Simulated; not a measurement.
**GeOF (doublet): from a generated start to a stationary point**

Aim: relax a generated start of GeOF (doublet) and see which bonds hold.

The runs use an electronic-structure code, Gaussian basis; UKS PBE0/def2-TZVP.

## Step 1: Starting geometry

3 atoms, charge 0, spin multiplicity 2.

Atoms are counted from 1 here; the program's logs count them from 0.

Bond lengths: F1–Ge2 1.856 Å, Ge2–O3 1.606 Å. Angles: F1–Ge2–O3 116.6°.

As a file:

```xyz
3

F    -1.52324   -0.63102   -0.00579
Ge    0.08469    0.29504    0.00251
O     1.42424   -0.59024   -0.00450
```

The start was built by rule and, where that kept it together, relaxed with GFN2-xTB. Sticks and bond lists go by distance. No spin-orbit coupling is included. 

## Step 2: Relaxation

Input file in.yaml:

```yaml
crystal:
  periodic: [false, false, false]
  atoms:
    - {symbol: F, position_ang: [-1.523240, -0.631020, -0.005794]}
    - {symbol: Ge, position_ang: [0.084694, 0.295042, 0.002506]}
    - {symbol: O, position_ang: [1.424240, -0.590240, -0.004497]}
basis:
  gaussian: {orbitals: def2-TZVP}
magnetization: {spin_polarized: true, initial_magnetization: 1}
hamiltonian: {xc: pbe0}
relax: {f_tol: 0.004, max_steps: 80}
```

Run with:

```console
$ dft run in.yaml --threads 1 --pin off --events-out ev --progress --plain --max-ram 2176MiB
```

Log:

```text
Functional definition: PBE0
  name "PBE0"
  cite "Adamo & Barone, J. Chem. Phys. 110, 6158 (1999) doi:10.1063/1.478522"
  cite "Perdew, Burke & Ernzerhof, Phys. Rev. Lett. 77, 3865 (1996) doi:10.1103/PhysRevLett.77.3865"
  parent pbe
  parameter a = 0.25
  parameter kappa = 0.804
  parameter beta = 0.06672455060314922
  exchange = (1 - a)*pbe_x(kappa = kappa, mu = beta*pi^2/3) + a*exact_x
  correlation = pbe_c(beta = beta)
708 factors; their error is unknown
mean field evaluation 1: about -61260.9497 eV, gradient 5.3e1 eV
mean field evaluation 2: about -61161.6819 eV, gradient 1.4e2 eV
mean field evaluation 4: about -61270.3707 eV, gradient 1.7e1 eV
mean field evaluation 8: about -61271.2597 eV, gradient 3.8e-1 eV
mean field evaluation 16: about -61271.5499 eV, gradient 8.9e-4 eV
mean field -61271.54985773 eV, -2251.6879259233 hartree, gradient 1.8e-5 eV, S^2 0.760390; 2 other end points of the search recorded, 0 dependent functions left out
the calculation of the forces begins
reference -61271.54987555 eV, -2251.6879265783 hartree; 25, 24 occupied and 85, 86 virtual orbitals, 708 factors
relax step   1: F+E_penalty+E_count = -61271.54985773 eV  Δ(F+E_penalty+E_count) = +0.000e0 eV  max|allowed force component| = 3.837e0 eV/Å  Δτ_max = 0.0000 Å  (58 SCF iters, accepted)
these checks for a lower state are left out or cut short: starts, cluster_reference, orbital_swaps, neighbouring_geometries, increment
708 factors; their error is unknown
mean field evaluation 32: about -61271.7029 eV, gradient 3.3e-4 eV
mean field -61271.70289654 eV, -2251.6935499961 hartree, gradient 2.2e-5 eV, S^2 0.760714; 0 other end points of the search recorded, 0 dependent functions left out
the calculation of the forces begins
reference -61271.70291433 eV, -2251.6935506496 hartree; 25, 24 occupied and 85, 86 virtual orbitals, 708 factors
relax step   2: F+E_penalty+E_count = -61271.70289654 eV  Δ(F+E_penalty+E_count) = -1.530e-1 eV  max|allowed force component| = 2.029e0 eV/Å  Δτ_max = 0.0366 Å  (45 SCF iters, accepted)
these checks for a lower state are left out or cut short: starts, cluster_reference, orbital_swaps, neighbouring_geometries, increment
708 factors; their error is unknown
mean field -61271.75320131 eV, -2251.6953986623 hartree, gradient 2.0e-5 eV, S^2 0.761197; 0 other end points of the search recorded, 0 dependent functions left out
the calculation of the forces begins
reference -61271.75321908 eV, -2251.6953993151 hartree; 25, 24 occupied and 85, 86 virtual orbitals, 708 factors
relax step   3: F+E_penalty+E_count = -61271.75320131 eV  Δ(F+E_penalty+E_count) = -5.030e-2 eV  max|allowed force component| = 3.973e-1 eV/Å  Δτ_max = 0.0382 Å  (46 SCF iters, accepted)
these checks for a lower state are left out or cut short: starts, cluster_reference, orbital_swaps, neighbouring_geometries, increment
708 factors; their error is unknown
mean field -61271.75903532 eV, -2251.6956130583 hartree, gradient 1.3e-5 eV, S^2 0.761920; 0 other end points of the search recorded, 0 dependent functions left out
the calculation of the forces begins
reference -61271.75905302 eV, -2251.6956137086 hartree; 25, 24 occupied and 85, 86 virtual orbitals, 708 factors
relax step   4: F+E_penalty+E_count = -61271.75903532 eV  Δ(F+E_penalty+E_count) = -5.834e-3 eV  max|allowed force component| = 6.922e-2 eV/Å  Δτ_max = 0.0210 Å  (44 SCF iters, accepted)
these checks for a lower state are left out or cut short: starts, cluster_reference, orbital_swaps, neighbouring_geometries, increment
708 factors; their error is unknown
mean field -61271.75917537 eV, -2251.6956182047 hartree, gradient 1.5e-5 eV, S^2 0.762070; 0 other end points of the search recorded, 0 dependent functions left out
the calculation of the forces begins
reference -61271.75919305 eV, -2251.6956188547 hartree; 25, 24 occupied and 85, 86 virtual orbitals, 708 factors
relax step   5: F+E_penalty+E_count = -61271.75917537 eV  Δ(F+E_penalty+E_count) = -1.400e-4 eV  max|allowed force component| = 9.051e-3 eV/Å  Δτ_max = 0.0026 Å  (45 SCF iters, accepted)
these checks for a lower state are left out or cut short: starts, cluster_reference, orbital_swaps, neighbouring_geometries, increment
708 factors; their error is unknown
mean field evaluation 64: about -61271.7592 eV, gradient 1.2e-4 eV
mean field -61271.75917797 eV, -2251.6956183005 hartree, gradient 1.9e-5 eV, S^2 0.762095; 0 other end points of the search recorded, 0 dependent functions left out
the calculation of the forces begins
reference -61271.75919566 eV, -2251.6956189504 hartree; 25, 24 occupied and 85, 86 virtual orbitals, 708 factors
relax step   6: F+E_penalty+E_count = -61271.75917797 eV  Δ(F+E_penalty+E_count) = -2.606e-6 eV  max|allowed force component| = 1.877e-4 eV/Å  Δτ_max = 0.0005 Å  (37 SCF iters, accepted)
708 factors; their error is unknown
mean field evaluation 96: about -61271.6597 eV, gradient 4.3e0 eV
mean field -61271.75917797 eV, -2251.6956183005 hartree, gradient 1.9e-5 eV, S^2 0.762095; 4 other end points of the search recorded, 0 dependent functions left out
the calculation of the forces begins
reference -61271.75919566 eV, -2251.6956189504 hartree; 25, 24 occupied and 85, 86 virtual orbitals, 708 factors
Total energy: -61271.75919566 eV, -2251.6956189504 hartree
Atom 0 at    -1.473047    -0.608089    -0.005585 Å, force    -0.000084    -0.000071    -0.000001 eV/Å
Atom 1 at     0.020840     0.285000     0.002401 Å, force    -0.000069     0.000188     0.000002 eV/Å
Atom 2 at     1.437901    -0.603129    -0.004601 Å, force     0.000153    -0.000117    -0.000001 eV/Å
Dipole moment:    -0.223538     0.453847     0.003740 e Å
```

Wall time 55 s (1 thread of Intel Xeon Platinum 8259CL at 2.50GHz, shared host); peak memory 0.25 GiB.

The steps of the relaxation:

```
step  energy from step 1 (eV)  largest force component (eV/Å)
   1                   0.0000                          3.8367
   2                  -0.1530                          2.0286
   3                  -0.2033                          0.3973
   4                  -0.2092                          0.0692
   5                  -0.2093                          0.0091
   6                  -0.2093                          0.0002
```

Bond lengths before and after, largest changes first:

```
  bond  before (Å)  after (Å)  change (Å)
F1–Ge2       1.856      1.741      -0.115
Ge2–O3       1.606      1.672      +0.067
```

Mulliken charges at the end point, from the report:

```
atom  value (e)
  F1      -0.34
 Ge2       0.73
  O3      -0.39
```

At the end: Bond lengths: F1–Ge2 1.741 Å, Ge2–O3 1.672 Å. Angles: F1–Ge2–O3 117.0°.

## Step 3: Outcome

| quantity | value |
| --- | --- |
| steps | 6 |
| energy gained | 0.209 eV |
| shift from the start (rms) | 0.050 Å |
| total energy | -61271.7592 eV |
| dipole moment | 2.43 D |
| ⟨S²⟩ | 0.762 |

The bonds of the start are those of the end. F1–Ge2 went from 1.856 to 1.741 Å. No vibrations were run, so this is a stationary point, not a proven minimum, and this spin need not be the ground state's.
